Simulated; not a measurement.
# Cs2ZnSe: what a guessed cell relaxes into, part 2 of 4

Where does this trial cell of Cs2ZnSe go when cell and atoms are let free?

DFT PBE, scalar-relativistic, plane waves, PAW. The steps go on from the part before.

## Step 3: A loose first relaxation

Contents of input.yaml:

```yaml
crystal:
  lattice:
    - [4.33823644, 0.0, 0.0]
    - [0.0, 4.46087169, 0.0]
    - [0.0, 0.0, 7.77738535]
  atoms:
    - { symbol: Cs, position: [0.0, 0.5, 0.74048889] }
    - { symbol: Cs, position: [0.0, 0.5, 0.25951111] }
    - { symbol: Zn, position: [0.5, 0.5, 0.5] }
    - { symbol: Se, position: [0.0, 0.0, 0.0] }
basis:
  ecutwfc: 420
kpoints:
  mp_grid: { grid: [4, 4, 2] }
hamiltonian:
  xc: pbe
scf:
  occupations: { method: gaussian, width: 0.1 }
  lower_state_search: "off"
output:
  forces: true
  stress: true
  eigenvalues: true
relax:
  adjacent_minimum: "off"
  f_tol: 0.04
  max_steps: 70
  cell: { stress_tol: 0.4 }
```

Command:

```bash
> dft run input.yaml --threads 1 --pin off --max-ram 2048MiB --backend cpu --events-out ev --progress --plain --runs-dir out
```

Standard output:

```text
Warning: RAYON_NUM_THREADS=1 ignored (pool sized by the plan → 1); use --threads N
Engine: dft, aarch64-unknown-linux-gnu
Pseudopotentials: kind: paw
Pseudopotential: Cs, paw, valence charge 9, recommended cutoff 420 eV (normal), Cs.paw
Pseudopotential: Zn, paw, valence charge 12, recommended cutoff 420 eV (normal), Zn.paw
Pseudopotential: Se, paw, valence charge 16, recommended cutoff 420 eV (normal), Se.paw
Functional definition: PBE
  parameter kappa = 0.804
  parameter beta = 0.06672455060314922
  exchange = pbe_x(kappa = kappa, mu = beta*pi^2/3)
  correlation = pbe_c(beta = beta)
Crystal: 4 atoms, lattice volume = 150.510 Å³
Basis set: ecut = 420 eV, 2937 PW (Γ), exchange–correlation on 60×60×108 points (8 copies of the dense FFT grid, shifted against one another)
Bands: 28, of which v1, the nominal top of the filled ones, is band 23 counted from 1 (22 counted from 0)
Symmetry: 8 space group operations
Space group: Pmmm (ITA 47), of the structure as read, at distance tolerance 5.3e-5 Å
k-points: 18 of 32
Non-local potential: Cs, projectors of the file, l = 0: 3, l = 1: 2, l = 2: 2, l = 3: 2
Non-local potential: Zn, projectors of the file, l = 0: 2, l = 1: 2, l = 2: 3, l = 3: 1
Non-local potential: Se, projectors of the file, l = 0: 2, l = 1: 2, l = 2: 3, l = 3: 1
PAW form: soft (Blöchl's): semilocal exchange-correlation on the pseudo side does not see the compensation charge
PAW one-centre angular grid: Cs, 194 points (default); XC on 64 Gauss nodes
PAW one-centre angular grid: Zn, 590 points (default); XC on 64 Gauss nodes
PAW one-centre angular grid: Se, 590 points (default); XC on 64 Gauss nodes
Initial density: superposition of atomic densities (neutral atoms: chi_scale 0, normalization atom), corrected by the library's trained network
Initial wavefunctions: pseudopotential atomic-orbital guess
Functional: x = pbe(κ = 0.804, μ = 0.2195149727645171), c = pbe(β = 0.06672455060314922)
SCF iter   1: F=—  HF=-20128.019589 eV  |F-HF|=—  |Δ(HF+E_count)|=         —  Δρ=7.20e-3  dr2=3.44e-1  ethr=1.77e-3  ⟨swp⟩=8.5  Hψ=2495  notcnv=0
preconditioner: auto → LDOS  [insulator: Δε(μ)=0.129 eV  Ē_g=9.546 eV  σ=0.100 eV  W_gap=0.62  n_scr=36 (ndim 8)  ℏωp=17.1 eV  f_vac=0.124  D(μ)=0.74/eV (n_scr^D=2)  ε∞_Penn≈4.2  β→1.0]
SCF iter   2: F=—  HF=-20128.010554 eV  |F-HF|=—  |Δ(HF+E_count)|=   9.04e-3  Δρ=8.11e-3  dr2=1.85e-1  ethr=7.48e-4  ⟨swp⟩=3.0  Hψ=1035  notcnv=0  defer=14
SCF iter   3: F=—  HF=-20127.965990 eV  |F-HF|=—  |Δ(HF+E_count)|=   4.46e-2  Δρ=2.14e-3  dr2=6.46e-3  ethr=4.02e-4  ⟨swp⟩=2.0  Hψ=836  notcnv=0  defer=14
SCF iter   4: F=—  HF=-20127.964150 eV  |F-HF|=—  |Δ(HF+E_count)|=   1.84e-3  Δρ=1.07e-3  dr2=3.45e-3  ethr=1.40e-5  ⟨swp⟩=2.0  Hψ=875  notcnv=0  defer=13
SCF iter   5: F=—  HF=-20127.963762 eV  |F-HF|=—  |Δ(HF+E_count)|=   3.88e-4  Δρ=1.84e-4  dr2=6.78e-5  ethr=7.50e-6  ⟨swp⟩=2.0  Hψ=632  notcnv=0  defer=13
SCF iter   6: F=—  HF=-20127.963807 eV  |F-HF|=—  |Δ(HF+E_count)|=   4.50e-5  Δρ=6.50e-5  dr2=1.13e-5  ethr=1.47e-7  ⟨swp⟩=2.0  Hψ=769  notcnv=0  defer=13
SCF iter   7: F=—  HF=-20127.963821 eV  |F-HF|=—  |Δ(HF+E_count)|=   1.49e-5  Δρ=1.71e-5  dr2=4.74e-7  ethr=2.45e-8  ⟨swp⟩=2.0  Hψ=743  notcnv=0  defer=13
SCF iter   8: F=-20127.963822 eV  HF=-20127.963822 eV  |F-HF|=6.31e-9  |Δ(HF+E_count)|=   9.99e-7  Δρ=2.20e-6  dr2=9.70e-9  ethr=2.17e-10  ⟨swp⟩=9.6  Hψ=2403  notcnv=0
SCF 1 converged in 8 iterations: F = -20127.963822 eV  dr2 = 9.70e-9
relax step   1: F+E_penalty+E_count = -20127.96382247 eV  Δ(F+E_penalty+E_count) = +0.000e0 eV  max|allowed force component| = 6.335e-1 eV/Å  Δτ_max = 0.0000 Å  P = +10.577 GPa  Ω = 150.510 Å³  (8 SCF iters, dr2 threshold 1.00e-7 eV, accepted)
Crystal: 4 atoms, lattice volume = 167.499 Å³
Basis set: ecut = 420 eV, 3315 PW (Γ), exchange–correlation on 60×60×108 points (8 copies of the dense FFT grid, shifted against one another)
Initial density: handed on by an earlier stage of this run
Initial wavefunctions: those handed on with the density
iter 1 solved again at ethr=1.29e-3 eV; its pass at ethr=3.10e-3 eV (dr2=5.95e-1 eV) is discarded
SCF iter   1: F=—  HF=-20129.093843 eV  |F-HF|=—  |Δ(HF+E_count)|=         —  Δρ=7.91e-3  dr2=5.95e-1  ethr=1.29e-3  ⟨swp⟩=1.0  Hψ=3093  notcnv=0
preconditioner: auto → Resta (q_TF=auto, 2.200 Å⁻¹)  ε∞=4.1  [insulator: Δε(μ)=0.517 eV  Ē_g=9.286 eV  σ=0.100 eV  W_gap=1.00  n_scr=36 (ndim 8)  ℏωp=16.2 eV  f_vac=0.179  D(μ)=0.00/eV (n_scr^D=0)  ε∞_Penn≈4.1]
SCF iter   2: F=—  HF=-20128.985212 eV  |F-HF|=—  |Δ(HF+E_count)|=   1.09e-1  Δρ=2.96e-3  dr2=2.60e-2  ethr=1.29e-3  ⟨swp⟩=2.6  Hψ=660  notcnv=0
preconditioner: auto → LDOS  [insulator: Δε(μ)=0.184 eV  Ē_g=9.203 eV  σ=0.100 eV  W_gap=0.54  n_scr=36 (ndim 8)  ℏωp=16.2 eV  f_vac=0.180  D(μ)=2.33/eV (n_scr^D=12)  ε∞_Penn≈4.1  β→1.0]
SCF iter   3: F=—  HF=-20128.980857 eV  |F-HF|=—  |Δ(HF+E_count)|=   4.35e-3  Δρ=1.06e-3  dr2=2.19e-3  ethr=5.64e-5  ⟨swp⟩=2.0  Hψ=1063  notcnv=0
SCF iter   4: F=—  HF=-20128.980232 eV  |F-HF|=—  |Δ(HF+E_count)|=   6.25e-4  Δρ=5.92e-4  dr2=7.29e-4  ethr=4.76e-6  ⟨swp⟩=2.0  Hψ=909  notcnv=0
SCF iter   5: F=—  HF=-20128.980326 eV  |F-HF|=—  |Δ(HF+E_count)|=   9.42e-5  Δρ=4.45e-4  dr2=2.59e-4  ethr=1.59e-6  ⟨swp⟩=2.1  Hψ=747  notcnv=0
SCF iter   6: F=—  HF=-20128.980208 eV  |F-HF|=—  |Δ(HF+E_count)|=   1.18e-4  Δρ=9.60e-5  dr2=1.96e-5  ethr=5.62e-7  ⟨swp⟩=2.3  Hψ=795  notcnv=0
SCF iter   7: F=—  HF=-20128.980231 eV  |F-HF|=—  |Δ(HF+E_count)|=   2.30e-5  Δρ=2.60e-5  dr2=2.57e-6  ethr=4.26e-8  ⟨swp⟩=2.0  Hψ=785  notcnv=0
SCF iter   8: F=—  HF=-20128.980234 eV  |F-HF|=—  |Δ(HF+E_count)|=   2.80e-6  Δρ=8.91e-6  dr2=5.40e-7  ethr=8.70e-10  ⟨swp⟩=9.4  Hψ=2629  notcnv=0
SCF iter   9: F=-20128.980234 eV  HF=-20128.980234 eV  |F-HF|=7.02e-8  |Δ(HF+E_count)|=   8.55e-8  Δρ=3.92e-6  dr2=1.10e-7  ethr=8.70e-10  ⟨swp⟩=5.1  Hψ=2056  notcnv=0
SCF 2 converged in 9 iterations: F = -20128.980234 eV  dr2 = 1.10e-7
relax step   2: F+E_penalty+E_count = -20128.98023425 eV  Δ(F+E_penalty+E_count) = -1.016e0 eV  max|allowed force component| = 3.763e-1 eV/Å  Δτ_max = 0.0511 Å  P = +6.678 GPa  Ω = 167.499 Å³  energy of the carried Pulay correction = -9.508e-4 eV  (9 SCF iters, dr2 threshold 4.00e-7 eV, accepted)
Crystal: 4 atoms, lattice volume = 185.740 Å³
Basis set: ecut = 420 eV, 3629 PW (Γ), exchange–correlation on 60×60×108 points (8 copies of the dense FFT grid, shifted against one another)
iter 1 solved again at ethr=1.24e-3 eV; its pass at ethr=3.10e-3 eV (dr2=5.72e-1 eV) is discarded
SCF iter   1: F=—  HF=-20129.759077 eV  |F-HF|=—  |Δ(HF+E_count)|=         —  Δρ=7.30e-3  dr2=5.72e-1  ethr=1.24e-3  ⟨swp⟩=1.0  Hψ=3182  notcnv=0
preconditioner: auto → Resta (q_TF=auto, 2.162 Å⁻¹)  ε∞=3.8  [insulator: Δε(μ)=0.462 eV  Ē_g=9.133 eV  σ=0.100 eV  W_gap=1.00  n_scr=36 (ndim 8)  ℏωp=15.4 eV  f_vac=0.207  D(μ)=0.01/eV (n_scr^D=0)  ε∞_Penn≈3.8]
SCF iter   2: F=—  HF=-20129.662550 eV  |F-HF|=—  |Δ(HF+E_count)|=   9.65e-2  Δρ=3.12e-3  dr2=4.42e-2  ethr=1.24e-3  ⟨swp⟩=3.1  Hψ=693  notcnv=0
preconditioner: auto → LDOS  [metal: Δε(μ)=0.089 eV  Ē_g=9.038 eV  σ=0.100 eV  W_gap=0.41  n_scr=36 (ndim 8)  ℏωp=15.4 eV  f_vac=0.210  D(μ)=3.14/eV (n_scr^D=16)  β→1.0]
SCF iter   3: F=—  HF=-20129.655845 eV  |F-HF|=—  |Δ(HF+E_count)|=   6.71e-3  Δρ=9.67e-4  dr2=3.63e-3  ethr=9.62e-5  ⟨swp⟩=2.0  Hψ=1063  notcnv=0
SCF iter   4: F=—  HF=-20129.654985 eV  |F-HF|=—  |Δ(HF+E_count)|=   8.60e-4  Δρ=4.84e-4  dr2=5.37e-4  ethr=7.88e-6  ⟨swp⟩=2.0  Hψ=908  notcnv=0
SCF iter   5: F=—  HF=-20129.655258 eV  |F-HF|=—  |Δ(HF+E_count)|=   2.73e-4  Δρ=5.10e-4  dr2=4.28e-4  ethr=1.17e-6  ⟨swp⟩=3.0  Hψ=977  notcnv=0
SCF iter   6: F=—  HF=-20129.655124 eV  |F-HF|=—  |Δ(HF+E_count)|=   1.34e-4  Δρ=9.46e-5  dr2=3.26e-5  ethr=9.30e-7  ⟨swp⟩=2.6  Hψ=830  notcnv=0
SCF iter   7: F=—  HF=-20129.655142 eV  |F-HF|=—  |Δ(HF+E_count)|=   1.81e-5  Δρ=3.19e-5  dr2=2.04e-6  ethr=7.08e-8  ⟨swp⟩=2.0  Hψ=786  notcnv=0
SCF iter   8: F=—  HF=-20129.655147 eV  |F-HF|=—  |Δ(HF+E_count)|=   5.22e-6  Δρ=1.16e-5  dr2=1.20e-6  ethr=8.70e-10  ⟨swp⟩=10.1  Hψ=2901  notcnv=0
SCF iter   9: F=-20129.655147 eV  HF=-20129.655147 eV  |F-HF|=5.89e-8  |Δ(HF+E_count)|=   1.14e-7  Δρ=3.74e-6  dr2=1.28e-7  ethr=8.70e-10  ⟨swp⟩=3.2  Hψ=2276  notcnv=0
SCF 3 converged in 9 iterations: F = -20129.655147 eV  dr2 = 1.28e-7
relax step   3: F+E_penalty+E_count = -20129.65514727 eV  Δ(F+E_penalty+E_count) = -6.749e-1 eV  max|allowed force component| = 2.936e-1 eV/Å  Δτ_max = 0.0507 Å  P = +4.052 GPa  Ω = 185.740 Å³  energy of the carried Pulay correction = -1.865e-3 eV  (9 SCF iters, dr2 threshold 4.00e-7 eV, accepted)
[... from here on, the SCF cycles and remarks between the steps are left out ...]
relax step   4: F+E_penalty+E_count = -20130.10291013 eV  Δ(F+E_penalty+E_count) = -4.478e-1 eV  max|allowed force component| = 1.375e-1 eV/Å  Δτ_max = 0.0748 Å  P = +2.289 GPa  Ω = 205.951 Å³  energy of the carried Pulay correction = -2.771e-3 eV  (8 SCF iters, dr2 threshold 4.00e-7 eV, accepted)
relax step   5: F+E_penalty+E_count = -20130.34081195 eV  Δ(F+E_penalty+E_count) = -2.379e-1 eV  max|allowed force component| = 1.014e-1 eV/Å  Δτ_max = 0.0658 Å  P = +0.838 GPa  Ω = 228.075 Å³  energy of the carried Pulay correction = -3.655e-3 eV  (11 SCF iters, dr2 threshold 4.00e-7 eV, accepted)
relax step   6: F+E_penalty+E_count = -20130.39260544 eV  Δ(F+E_penalty+E_count) = -5.179e-2 eV  max|allowed force component| = 1.033e-2 eV/Å  Δτ_max = 0.0681 Å  P = -0.018 GPa  Ω = 244.780 Å³  energy of the carried Pulay correction = -4.258e-3 eV  (10 SCF iters, dr2 threshold 4.00e-7 eV, accepted)
relax step   7: F+E_penalty+E_count = -20130.52426828 eV  Δ(F+E_penalty+E_count) = -1.317e-1 eV  max|allowed force component| = 9.146e-3 eV/Å  Δτ_max = 0.0000 Å  P = +0.894 GPa  Ω = 244.780 Å³  stress off target by 1.25e0 GPa  SCF on the basis re-selected at this cell (its energy is not comparable with the rows above)  (11 SCF iters)
relax step   8: F+E_penalty+E_count = -20130.60534108 eV  Δ(F+E_penalty+E_count) = -8.107e-2 eV  max|allowed force component| = 2.471e-2 eV/Å  Δτ_max = 0.0406 Å  P = +0.510 GPa  Ω = 261.931 Å³  energy of the carried Pulay correction = -6.351e-4 eV  (10 SCF iters, dr2 threshold 4.00e-7 eV, accepted)
relax step   9: F+E_penalty+E_count = -20130.67041241 eV  Δ(F+E_penalty+E_count) = -6.507e-2 eV  max|allowed force component| = 1.566e-2 eV/Å  Δτ_max = 0.0623 Å  P = +0.194 GPa  Ω = 287.102 Å³  energy of the carried Pulay correction = -2.060e-3 eV  (9 SCF iters, dr2 threshold 4.00e-7 eV, accepted)
relax step  10: F+E_penalty+E_count = -20130.69660530 eV  Δ(F+E_penalty+E_count) = -2.619e-2 eV  max|allowed force component| = 2.219e-3 eV/Å  Δτ_max = 0.0477 Å  P = +0.043 GPa  Ω = 308.769 Å³  energy of the carried Pulay correction = -3.341e-3 eV  (11 SCF iters, accepted)
relax step  11: F+E_penalty+E_count = -20130.70316524 eV  Δ(F+E_penalty+E_count) = -6.560e-3 eV  max|allowed force component| = 4.692e-3 eV/Å  Δτ_max = 0.0235 Å  P = -0.030 GPa  Ω = 322.532 Å³  energy of the carried Pulay correction = -4.078e-3 eV  (9 SCF iters, accepted)
relax step  12: F+E_penalty+E_count = -20130.70442318 eV  Δ(F+E_penalty+E_count) = -1.258e-3 eV  max|allowed force component| = 5.291e-3 eV/Å  Δτ_max = 0.0035 Å  P = -0.029 GPa  Ω = 323.628 Å³  energy of the carried Pulay correction = -4.133e-3 eV  (8 SCF iters, accepted)
Basis set: ecut = 420 eV, 6317 PW (Γ), exchange–correlation on 80×72×144 points (8 copies of the dense FFT grid, shifted against one another)
iter 1 solved again at ethr=8.36e-5 eV; its pass at ethr=3.10e-3 eV (dr2=3.84e-2 eV) is discarded
SCF iter   1: F=—  HF=-20130.671242 eV  |F-HF|=—  |Δ(HF+E_count)|=         —  Δρ=1.70e-3  dr2=4.61e-2  ethr=8.36e-5  ⟨swp⟩=1.2  Hψ=2950  notcnv=0
eigensolver tolerance schedule calibrated: the retry pair's looser diagonalisation under-reported the residual by θ = 0.17 (0.11/decade); ethr = c·dr2/N_el runs at the constant in force after the calibration composes with the one it found (an armed cap, an earlier calibration), c = 9.0e-2
preconditioner: auto → LDOS  [metal: Δε(μ)=0.074 eV  Ē_g=8.518 eV  σ=0.100 eV  W_gap=0.40  n_scr=38 (ndim 8)  ℏωp=11.7 eV  f_vac=0.394  D(μ)=3.31/eV (n_scr^D=16)  β→1.0]
SCF iter   2: F=—  HF=-20130.719318 eV  |F-HF|=—  |Δ(HF+E_count)|=   4.81e-2  Δρ=1.11e-3  dr2=2.53e-2  ethr=8.36e-5  ⟨swp⟩=2.9  Hψ=702  notcnv=0
SCF iter   3: F=—  HF=-20130.716090 eV  |F-HF|=—  |Δ(HF+E_count)|=   3.23e-3  Δρ=6.08e-4  dr2=9.51e-3  ethr=4.96e-5  ⟨swp⟩=1.0  Hψ=504  notcnv=0
SCF iter   4: F=—  HF=-20130.713800 eV  |F-HF|=—  |Δ(HF+E_count)|=   2.29e-3  Δρ=4.74e-4  dr2=4.26e-3  ethr=1.86e-5  ⟨swp⟩=1.2  Hψ=651  notcnv=0
SCF iter   5: F=—  HF=-20130.712639 eV  |F-HF|=—  |Δ(HF+E_count)|=   1.16e-3  Δρ=3.37e-4  dr2=2.38e-3  ethr=8.35e-6  ⟨swp⟩=1.0  Hψ=496  notcnv=0
SCF iter   6: F=—  HF=-20130.713168 eV  |F-HF|=—  |Δ(HF+E_count)|=   5.29e-4  Δρ=1.59e-4  dr2=1.80e-4  ethr=4.66e-6  ⟨swp⟩=1.2  Hψ=500  notcnv=0
SCF iter   7: F=—  HF=-20130.716638 eV  |F-HF|=—  |Δ(HF+E_count)|=   3.47e-3  Δρ=1.65e-4  dr2=7.24e-4  ethr=3.53e-7  ⟨swp⟩=2.0  Hψ=800  notcnv=0
SCF iter   8: F=—  HF=-20130.716582 eV  |F-HF|=—  |Δ(HF+E_count)|=   5.59e-5  Δρ=7.34e-5  dr2=1.37e-4  ethr=3.53e-7  ⟨swp⟩=2.0  Hψ=542  notcnv=0
SCF iter   9: F=—  HF=-20130.716572 eV  |F-HF|=—  |Δ(HF+E_count)|=   1.01e-5  Δρ=3.74e-5  dr2=3.56e-5  ethr=2.68e-7  ⟨swp⟩=1.1  Hψ=497  notcnv=0
SCF iter  10: F=—  HF=-20130.716549 eV  |F-HF|=—  |Δ(HF+E_count)|=   2.28e-5  Δρ=1.21e-6  dr2=3.26e-8  ethr=6.97e-8  ⟨swp⟩=2.0  Hψ=550  notcnv=0
SCF iter  11: F=—  HF=-20130.716569 eV  |F-HF|=—  |Δ(HF+E_count)|=   2.05e-5  Δρ=8.32e-7  dr2=5.55e-9  ethr=6.38e-11  ⟨swp⟩=2.2  Hψ=796  notcnv=0
SCF iter  12: F=—  HF=-20130.716569 eV  |F-HF|=—  |Δ(HF+E_count)|=   4.91e-9  Δρ=5.83e-7  dr2=5.51e-9  ethr=5.02e-12  ⟨swp⟩=7.7  Hψ=2141  notcnv=0
SCF iter  13: F=-20130.716569 eV  HF=-20130.716569 eV  |F-HF|=1.49e-9  |Δ(HF+E_count)|=   2.52e-9  Δρ=2.39e-7  dr2=2.16e-10  ethr=5.02e-12  ⟨swp⟩=3.0  Hψ=1954  notcnv=0
SCF 13 converged in 13 iterations: F = -20130.716569 eV  dr2 = 2.16e-10
relax step  13: F+E_penalty+E_count = -20130.71656949 eV  Δ(F+E_penalty+E_count) = -1.215e-2 eV  max|allowed force component| = 5.298e-3 eV/Å  Δτ_max = 0.0000 Å  P = +0.046 GPa  Ω = 323.628 Å³  stress off target by 1.70e-1 GPa  SCF on the basis re-selected at this cell (its energy is not comparable with the rows above)  (13 SCF iters)
basis re-selected at this cell: Δ(F+E_penalty+E_count) = -1.215e-2 eV, ΔP = +0.075 GPa vs the last step (what re-selecting the basis moved, of the pressure what is left beyond the Pulay correction that the steps carried, after the strain that the cell walked since its last selection, with what the two solves' SCF thresholds leave and, on support functions, any second-order correction that the steps lacked; it is no measure of the basis error at this ecutwfc). The dense FFT grid was sized anew with the basis: this SCF ran on 40×36×72 points, the steps before it on 36×36×64, so part of this shift can come from that change (see relax.cell in the input reference). This SCF's stress stands 1.70e-1 GPa from its target on what of the cell is left free (relax.cell.stress_tol is 4.00e-1 GPa) and its largest allowed force component is 5.30e-3 eV/Å (relax.f_tol is 4.00e-2 eV/Å): within both
SCF converged after 13 iterations
Free energy (F): -20130.716569 eV
Harris-Foulkes:  -20130.716569 eV  (|F-HF|=1.49e-9)
Internal energy: -20130.707558 eV  (E = F + TS)
E sigma→0 (E₀):  -20130.712064 eV
Entropy (-TS):   -0.009012 eV (-2.253 meV/atom)
Fermi energy:    1.413958 eV
--- Per-component energies (eV) ---
  E_band       = -696.014536
  E_kinetic    = 532.457639
  E_local      = -7221.314387  (includes V_loc(G=0)·N_el)
  E_nonlocal   = 76.831205
  E_hartree    = 3266.016837
  E_xc         = -588.091177
  E_vxc        = -399.873051  (∫ρ·V_xc dr)
  E_paw        = -13870.577212  (= ΣΔE_a)
  E_vpaw       = -216.148929  (= ΣTr[D̂ρ^β])
  E_aug_tail   = -0.000952  (compensation charges beyond the density's cutoff)
  E_ewald      = -2326.029512
  E_smearing   = -0.009012  (= −TS)
  E_closure    = 0.000000  (closes the sum)
  Σ components = -20130.716569   (vs F -20130.716569, Δ=0.00e0)
--- Forces (eV/Å), atoms counted from 1 ---
  atom   1  Cs     0.00000000     0.00000000    -0.00529752
  atom   2  Cs     0.00000000     0.00000000     0.00529752
  atom   3  Zn    -0.00000000     0.00000000     0.00000000
  atom   4  Se     0.00000000     0.00000000     0.00000000
  max |Σ_I F_I| component: 1.26e-29 eV/Å
--- Stress (GPa, compression-positive) ---
        0.170218       0.000000       0.000000
        0.000000      -0.037096       0.000000
        0.000000       0.000000       0.005449
  P = ⅓ Tr σ = 0.0462 GPa (0.462 kbar)
--- Band table (eV; the first three rows and the last of 18) ---
  k-point 0: bands = ["-43.8854", "-43.8844", "-43.8827", "-43.8787", "-43.8776", "-20.7572", "-20.7291", "-9.2150", "-7.6958", "-7.6548", "-7.5117", "-7.4911", "-7.4241", "-7.4217", "-6.6209", "-6.6154", "-6.6149", "-6.6103", "-6.6070", "-2.6966", "0.5805", "0.9387", "1.3350", "2.0126", "2.7151", "3.1884", "3.5681", "3.8353"]
  k-point 1: bands = ["-43.8854", "-43.8844", "-43.8827", "-43.8787", "-43.8776", "-20.7570", "-20.7293", "-9.2137", "-7.6968", "-7.6538", "-7.5113", "-7.5088", "-7.4221", "-7.4091", "-6.6209", "-6.6154", "-6.6151", "-6.6102", "-6.6070", "-2.6930", "0.6352", "0.9438", "1.3404", "1.7436", "2.7182", "3.5386", "3.9233", "4.1730"]
  k-point 2: bands = ["-43.8854", "-43.8844", "-43.8827", "-43.8787", "-43.8776", "-20.7540", "-20.7268", "-9.2513", "-7.7707", "-7.6885", "-7.6496", "-7.5100", "-7.4747", "-7.1582", "-6.6196", "-6.6164", "-6.6148", "-6.6085", "-6.6080", "-2.5841", "0.8818", "0.9168", "1.3198", "2.1361", "2.2668", "2.8366", "3.7444", "4.3555"]
  k-point 17: bands = ["-43.8854", "-43.8844", "-43.8827", "-43.8787", "-43.8776", "-20.7500", "-20.7237", "-9.2883", "-7.8390", "-7.7179", "-7.6826", "-7.5825", "-7.4747", "-7.0620", "-6.6177", "-6.6167", "-6.6149", "-6.6096", "-6.6053", "-2.3352", "0.9390", "1.0016", "1.2642", "1.8986", "1.9492", "2.5918", "3.8075", "4.7774"]
--- Relaxed structure (11 steps of the walk, 11 accepted, 2 SCFs on fresh bases) ---
  F+E_penalty+E_count = -20130.71656949 eV   max|allowed force component| = 5.298e-3 eV/Å   (the final SCF, on the basis selected at the relaxed cell)
  cell:  # Å, volume = 323.6282 Å³
    - [5.831810899186354, 0.0, 0.0]
    - [0.0, 5.2158394931338075, 0.0]
    - [0.0, 0.0, 10.639438658542003]
  atoms:
    - { symbol: Cs, position: [1.7868274480361176e-34, 0.5, 0.8023441958585505] }
    - { symbol: Cs, position: [1.7764225326526732e-34, 0.5, 0.19765580414144937] }
    - { symbol: Zn, position: [0.5, 0.5, 0.5] }
    - { symbol: Se, position: [1.7807579140624417e-34, 0.0, 0.0] }
```

Wall time 2 min (1 thread of Arm Neoverse V1, shared host); peak memory 0.56 GiB.

Step by step:

```
step  energy from step 1 (eV/cell)  largest force component (eV/Å)  pressure (GPa)  volume (Å³)
   1                        0.0000                          0.6335           10.58       150.51
   2                       -1.0164                          0.3763            6.68       167.50
   3                       -1.6913                          0.2936            4.05       185.74
   4                       -2.1391                          0.1375            2.29       205.95
   5                       -2.3770                          0.1014            0.84       228.07
   6                       -2.4288                          0.0103           -0.02       244.78
   7                       -2.5604                          0.0091            0.89       244.78
   8                       -2.6415                          0.0247            0.51       261.93
   9                       -2.7066                          0.0157            0.19       287.10
  10                       -2.7328                          0.0022            0.04       308.77
  11                       -2.7393                          0.0047           -0.03       322.53
  12                       -2.7406                          0.0053           -0.03       323.63
  13                       -2.7527                          0.0053            0.05       323.63
```

Step 1 is the start. Steps 7, 13 each repeat the geometry before them on a plane-wave basis chosen anew, so the energy can jump there without any move.

|  | before | after | change |
| --- | --- | --- | --- |
| a (Å) | 4.338 | 5.832 | +34.4 % |
| b (Å) | 4.461 | 5.216 | +16.9 % |
| c (Å) | 7.777 | 10.639 | +36.8 % |
| volume (Å³/atom) | 37.63 | 80.91 | +115.0 % |
| shortest distance (Å) | 2.864 | 3.350 | +17.0 % |
| space group (0.01 Å) | Pmmm | Pmmm | same |

Forces and stress were held to the start's 8 operations: a distortion of lower symmetry was not tested.

(Part 2 of 4 ends here.)
